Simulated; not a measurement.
**Cu3PbAu3: one candidate of a structure search**

Where does this trial cell of Cu3PbAu3 go when cell and atoms are let free?

Computed with an electronic-structure code (DFT PBE, scalar-relativistic, plane waves, PAW, unless a step's input says otherwise).

## 1. The structure to begin with

The structure is cubic, space group Pm-3m (No. 221). Conventional cell: a = 4.718 Å, b = 4.718 Å, c = 4.718 Å, α = 90.00°, β = 90.00°, γ = 90.00°. Cu (site symmetry 4/mmm) has 2 Pb at 2.36 Å and 4 Au at 2.36 Å as nearest neighbours. Pb (site symmetry m-3m) is surrounded by 6 Cu at 2.36 Å. Around Au (site symmetry 4/mmm) lie 4 Cu at 2.36 Å.

Coordinates:

```cif
data_structure
_symmetry_space_group_name_H-M 'Pm-3m'
_symmetry_Int_Tables_number 221
_cell_length_a 4.7180
_cell_length_b 4.7180
_cell_length_c 4.7180
_cell_angle_alpha 90.000
_cell_angle_beta 90.000
_cell_angle_gamma 90.000
_cell_volume 105.02
loop_
_atom_site_label
_atom_site_type_symbol
_atom_site_symmetry_multiplicity
_atom_site_Wyckoff_symbol
_atom_site_fract_x
_atom_site_fract_y
_atom_site_fract_z
_atom_site_occupancy
Cu1 Cu 3 c 0.50000 0.00000 0.50000 1
Pb1 Pb 1 b 0.50000 0.50000 0.50000 1
Au1 Au 3 d 0.00000 0.50000 0.00000 1
```

Recipe of the guess: species swapped into a database cell of Mg3NF3 (Pm-3m, No. 221), with Cu on the Mg sites, Pb on the N sites and Au on the F sites. Lengths come from tabulated atomic sizes and are only a guess.

## 2. A first look at the guess

The input, input.yaml:

```yaml
crystal:
  lattice:
    - [4.71801455, 0.0, 0.0]
    - [0.0, 4.71801455, 0.0]
    - [0.0, 0.0, 4.71801455]
  atoms:
    - { symbol: Cu, position: [0.5, 0.0, 0.5] }
    - { symbol: Cu, position: [0.5, 0.5, 0.0] }
    - { symbol: Cu, position: [0.0, 0.5, 0.5] }
    - { symbol: Pb, position: [0.5, 0.5, 0.5] }
    - { symbol: Au, position: [0.0, 0.5, 0.0] }
    - { symbol: Au, position: [0.0, 0.0, 0.5] }
    - { symbol: Au, position: [0.5, 0.0, 0.0] }
basis:
  ecutwfc: 420
kpoints:
  mp_grid: { grid: [4, 4, 4] }
hamiltonian:
  xc: pbe
scf:
  occupations: { method: gaussian, width: 0.1 }
  lower_state_search: "off"
output:
  forces: true
  stress: true
  eigenvalues: true
```

Started as:

```sh
$ dft run input.yaml --threads 1 --pin off --max-ram 2048MiB --backend cpu --events-out ev --progress --plain --runs-dir out
```

Standard output, shortened:

```text
Warning: RAYON_NUM_THREADS=1 ignored (pool sized by the plan → 1); use --threads N
[...]
Pseudopotentials: kind: paw
Pseudopotential: Cu, paw, valence charge 19, recommended cutoff 420 eV (normal), Cu.paw
Pseudopotential: Pb, paw, valence charge 14, recommended cutoff 420 eV (normal), Pb.paw
Pseudopotential: Au, paw, valence charge 19, recommended cutoff 420 eV (normal), Au.paw
Functional definition: PBE
[...]
Crystal: 7 atoms, lattice volume = 105.021 Å³
Basis set: ecut = 420 eV, 2103 PW (Γ), exchange–correlation on 64×64×64 points (8 copies of the dense FFT grid, shifted against one another)
Bands: 77, of which v1, the nominal top of the filled ones, is band 64 counted from 1 (63 counted from 0)
[...]
Free energy (F): -71223.280833 eV
[...]
E sigma→0 (E₀):  -71223.270609 eV
Entropy (-TS):   -0.020448 eV (-2.921 meV/atom)
Fermi energy:    19.311767 eV
[...]
--- Forces (eV/Å), atoms counted from 1 ---
  atom   1  Cu    -0.00000000    -0.00000000     0.00000000
  atom   2  Cu    -0.00000000    -0.00000000     0.00000000
  atom   3  Cu     0.00000000    -0.00000000     0.00000000
  atom   4  Pb     0.00000000    -0.00000000     0.00000000
  atom   5  Au     0.00000000    -0.00000000     0.00000000
  atom   6  Au     0.00000000    -0.00000000     0.00000000
  atom   7  Au     0.00000000    -0.00000000     0.00000000
[...]
--- Stress (GPa, compression-positive) ---
       47.965571       0.000000       0.000000
       -0.000000      47.965571      -0.000000
        0.000000       0.000000      47.965571
  P = ⅓ Tr σ = 47.9656 GPa (479.656 kbar)
--- Band table (eV; the first three rows and the last of 10) ---
[...]
```

Wall time 8 s (1 thread of Intel Xeon Platinum 8375C at 2.90GHz (Ice Lake), shared host); peak memory 0.47 GiB.

The probe gives pressure 48.0 GPa, largest force 0.00 eV/Å, gap on this mesh none (metal). A cheap, loose relaxation comes first.

(Part 1 of 3 ends here.)
